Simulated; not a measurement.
# C₃H₃FSi: reading failed and doubtful runs

Aim: try 3 inputs for C₃H₃FSi as typed, read how each ends, and find what has to change.

Method: the settings change from run to run; program: unnamed code, Gaussian basis.

### 1 The geometry

An earlier PBE0-D4 in a triple-zeta def2 set relaxation fixed the geometry.

8 atoms, charge 0, spin multiplicity 1.

Atoms are counted from 1 here; the program's logs count them from 0.

Bond lengths: F1–C2 1.339 Å, C2–C3 1.339 Å, C2–Si5 1.933 Å, C3–C4 1.326 Å, C3–Si5 1.934 Å, C4–Si5 1.879 Å, C4–H6 1.083 Å, Si5–H7 1.476 Å, Si5–H8 1.475 Å. Angles: F1–C2–C3 124.0°, F1–C2–Si5 129.7°, C3–C2–Si5 69.8°, C2–C3–C4 136.8°, C2–C3–Si5 69.7°, C4–C3–Si5 67.5°, C3–C4–Si5 71.9°, C3–C4–H6 127.2°, Si5–C4–H6 136.3°, C2–Si5–C3 40.5°, C2–Si5–C4 81.1°, C2–Si5–H7 114.3°, C2–Si5–H8 110.9°, C3–Si5–C4 40.7°, C3–Si5–H7 123.4°, C3–Si5–H8 120.0°, C4–Si5–H7 111.8°, C4–Si5–H8 117.2° and more.

Coordinates:

```mol
C3H3FSi
  3D, bonds by distance, orders not assigned

  8  9  0  0  0  0  0  0  0  0999 V2000
    0.5965   -2.0521    1.3342 F   0  0
    0.7828   -1.0043    0.5218 C   0  0
    0.5660    0.2680    0.8799 C   0  0
   -0.0532    1.3243    0.3696 C   0  0
   -0.4457   -0.1623   -0.7109 Si  0  0
    0.3577    2.3146    0.2201 H   0  0
    0.0827    0.0007   -2.0798 H   0  0
   -1.7946   -0.7459   -0.5905 H   0  0
  1  2  8  0
  2  3  8  0
  2  5  8  0
  3  4  8  0
  3  5  8  0
  4  5  8  0
  4  6  8  0
  5  7  8  0
  5  8  8  0
M  END
```

### 2 Input 1

File in.yaml:

```yaml
crystal:
  periodic: [false, false, false]
  atoms:
    - {symbol: F, position_ang: [0.706630, -2.012136, 1.569868]}
    - {symbol: C, position_ang: [0.719776, -1.125961, 0.338465]}
    - {symbol: C, position_ang: [0.671723, 0.382528, 0.779089]}
    - {symbol: C, position_ang: [-0.309463, 1.517814, 0.236277]}
    - {symbol: Si, position_ang: [-0.584105, 0.164980, -0.806372]}
    - {symbol: H, position_ang: [0.261006, 2.314045, 0.270163]}
    - {symbol: H, position_ang: [0.019135, 0.513724, -2.389150]}
    - {symbol: H, position_ang: [-1.775799, -0.754494, -0.560837]}
basis:
  gaussian: {orbitals: cc-pVTZ}
total_charge: 1
magnetization: {spin_polarized: true, initial_magnetization: 1}
hamiltonian: {xc: {name: B2PLYP}, dispersion: d2}
scf: {lower_state_search: off}
output: {forces: true}
```

Run with:

```bash
$ dft run in.yaml --threads 2 --pin off --events-out ev --progress --plain --max-ram 4352MiB
```

Standard output:

```text
Error: YAML parse error: error: line 16 column 47: hamiltonian.dispersion: `d2` is not `none`, `rvv10`, `d3bj`, `d3bjatm`, `d4` or a map `{method: …, s8: …, a1: …, a2_bohr: …}` (numbers without units, a2 in bohr) or `{method: …, functional: …}`
  --> <input>:16:47
   |
14 | total_charge: 1
15 | magnetization: {spin_polarized: true, initial_magnetization: 1}
16 | hamiltonian: {xc: {name: B2PLYP}, dispersion: d2}
   |                                               ^ hamiltonian.dispersion: `d2` is not `none`, `rvv10`, `d3bj`, `d3bjatm`, `d4` or a map `{method: …, s8: …, a1: …, a2_bohr: …}` (numbers without units, a2 in bohr) or `{method: …, functional: …}`
17 | scf: {lower_state_search: off}
18 | output: {forces: true}
   |
```

Wall time 0.05 s (2 threads of Arm Neoverse V1, shared host).

Diagnosis: The program refused the input. d2 isn't among the dispersion terms that the program offers. It also asks for charge 1 and multiplicity 2, another species or state than the molecule above. Its coordinates are also moved off the relaxed structure. Cure: name d3bj, d3bjatm, d4 or rvv10, or leave the key out, and set charge and spin to those of the species named.

### 3 Input 2

File in.yaml:

```yaml
crystal:
  periodic: [false, false, false]
  atoms:
    - {symbol: F, position_ang: [0.566230, -2.042390, 1.386782]}
    - {symbol: C, position_ang: [0.884981, -1.138341, 0.507979]}
    - {symbol: C, position_ang: [0.629965, 0.213796, 0.863788]}
    - {symbol: C, position_ang: [-0.145688, 1.257914, 0.328085]}
    - {symbol: Si, position_ang: [-0.433170, -0.032183, -0.831622]}
    - {symbol: H, position_ang: [0.296873, 2.329730, 0.331690]}
    - {symbol: H, position_ang: [0.028431, -0.018372, -2.014711]}
    - {symbol: H, position_ang: [-1.804552, -0.709565, -0.552441]}
basis:
  gaussian: {orbitals: def2-mTZVPP}
hamiltonian: {xc: {name: HF}}
correlation: {method: mp2, frozen_orbitals: {F: 9}}
accuracy: high
output: {forces: true}
```

Same command.

Standard output:

```text
Functional definition: HF
  name "HF"
  cite "Fock, Z. Phys. 61, 126 (1930) doi:10.1007/BF01340294"
  parent pbe
  exchange = exact_x
  correlation = 0
Error: "frozen_orbitals" has no count for C
```

It took 0.05 s on 2 threads of Arm Neoverse V1, shared host.

What is wrong: Refused before any calculation. Frozen orbitals are typed for one element alone, and the program wants a count for each. Its coordinates are also moved off the relaxed structure. Cure: leave frozen_orbitals out, or give every element a count that its core really has.

### 4 Input 3

File in.yaml:

```yaml
crystal:
  periodic: [false, false, false]
  atoms:
    - {symbol: F, position_ang: [1.087825, -3.947620, 2.521480]}
    - {symbol: C, position_ang: [1.513393, -1.990245, 1.070702]}
    - {symbol: C, position_ang: [1.085357, 0.452157, 1.692552]}
    - {symbol: C, position_ang: [-0.088216, 2.464492, 0.722912]}
    - {symbol: Si, position_ang: [-0.867976, -0.265448, -1.270689]}
    - {symbol: H, position_ang: [0.769784, 4.328082, 0.416667]}
    - {symbol: H, position_ang: [0.150517, -0.171291, -3.952510]}
    - {symbol: H, position_ang: [-3.409929, -1.380741, -1.058529]}
basis:
  gaussian: {orbitals: def2-SVPD, final_grid: {core_spheres: 8, valence_spheres: 7, degree: 23}, nuclear_model: gaussian}
hamiltonian: {xc: {name: B3LYP5}, pseudopotentials: {relativity: scalar}}
scf: {lower_state_search: off}
output: {forces: true}
```

Same command.

Standard output, shortened:

```text
Functional definition: B3LYP5
  name "B3LYP5"
  cite "Stephens, Devlin, Chabalowski & Frisch, J. Phys. Chem. 98, 11623 (1994) doi:10.1021/j100096a001"
  cite "Becke, Phys. Rev. A 38, 3098 (1988) doi:10.1103/PhysRevA.38.3098"
  cite "Lee, Yang & Parr, Phys. Rev. B 37, 785 (1988) doi:10.1103/PhysRevB.37.785"
  cite "Vosko, Wilk & Nusair, Can. J. Phys. 58, 1200 (1980) doi:10.1139/p80-159"
[...]
1121 factors; their error is unknown
[...]
mean field -13727.57994469 eV, -504.4792580796 hartree, gradient 2.9e-6 eV, S^2 0.000000; 0 other end points of the search recorded, 0 dependent functions left out
[...]
reference -13727.58031435 eV, -504.4792716644 hartree; 22, 22 occupied and 109, 109 virtual orbitals, 1121 factors
Total energy: -13727.58031435 eV, -504.4792716644 hartree
Relativity: scalar
Atom 0 at     1.087825    -3.947620     2.521480 Å, force     0.262258     2.127696    -1.442480 eV/Å
Atom 1 at     1.513393    -1.990245     1.070702 Å, force    -0.824006     0.395064     1.777055 eV/Å
Atom 2 at     1.085357     0.452157     1.692552 Å, force    -0.255732    -0.639524    -1.480820 eV/Å
Atom 3 at    -0.088216     2.464492     0.722912 Å, force     1.201093     0.343841    -0.058469 eV/Å
Atom 4 at    -0.867976    -0.265448    -1.270689 Å, force    -0.600247     0.069578    -0.705034 eV/Å
Atom 5 at     0.769784     4.328082     0.416667 Å, force    -0.857332    -2.788721     0.514164 eV/Å
Atom 6 at     0.150517    -0.171291    -3.952510 Å, force    -0.605382    -0.174185     1.535774 eV/Å
Atom 7 at    -3.409929    -1.380741    -1.058529 Å, force     1.679348     0.666251    -0.140190 eV/Å
Dipole moment:    -0.284335     1.589606    -0.745724 e Å
Checks for a lower state left out: stability, starts, cluster_reference, orbital_swaps, neighbouring_geometries, increment
```

Run time: 8 s. Hardware: 2 threads of Arm Neoverse V1, shared host; peak memory 0.3 GiB.

Diagnosis: The run converged, but a converged run isn't a right one. The coordinates are in bohr but typed as ångström. The shortest distance is 2.07 Å (C4–H6), against 1.08 Å in the relaxed molecule. Its energy is no property of the relaxed molecule. Fix: take the coordinates from the file in ångström.

### 5 Summary

| input | level | ended | cause | time |
| --- | --- | --- | --- | --- |
| 1 | B2PLYP/cc-pVTZ | refused | d2 isn't among the dispersion terms that the program offers | 0.05 s |
| 2 | MP2/def2-mTZVPP | refused | frozen orbitals are typed for one element alone, and the program wants a count for each | 0.05 s |
| 3 | B3LYP5/def2-SVPD | converged | the coordinates are in bohr but typed as ångström | 8 s |

**Reading.** 2 refused, 1 converged. A refusal costs next to no computing time. The dangerous case is the input that converges on a wrong geometry, charge, spin, basis or grid: often only a look at the input shows it.
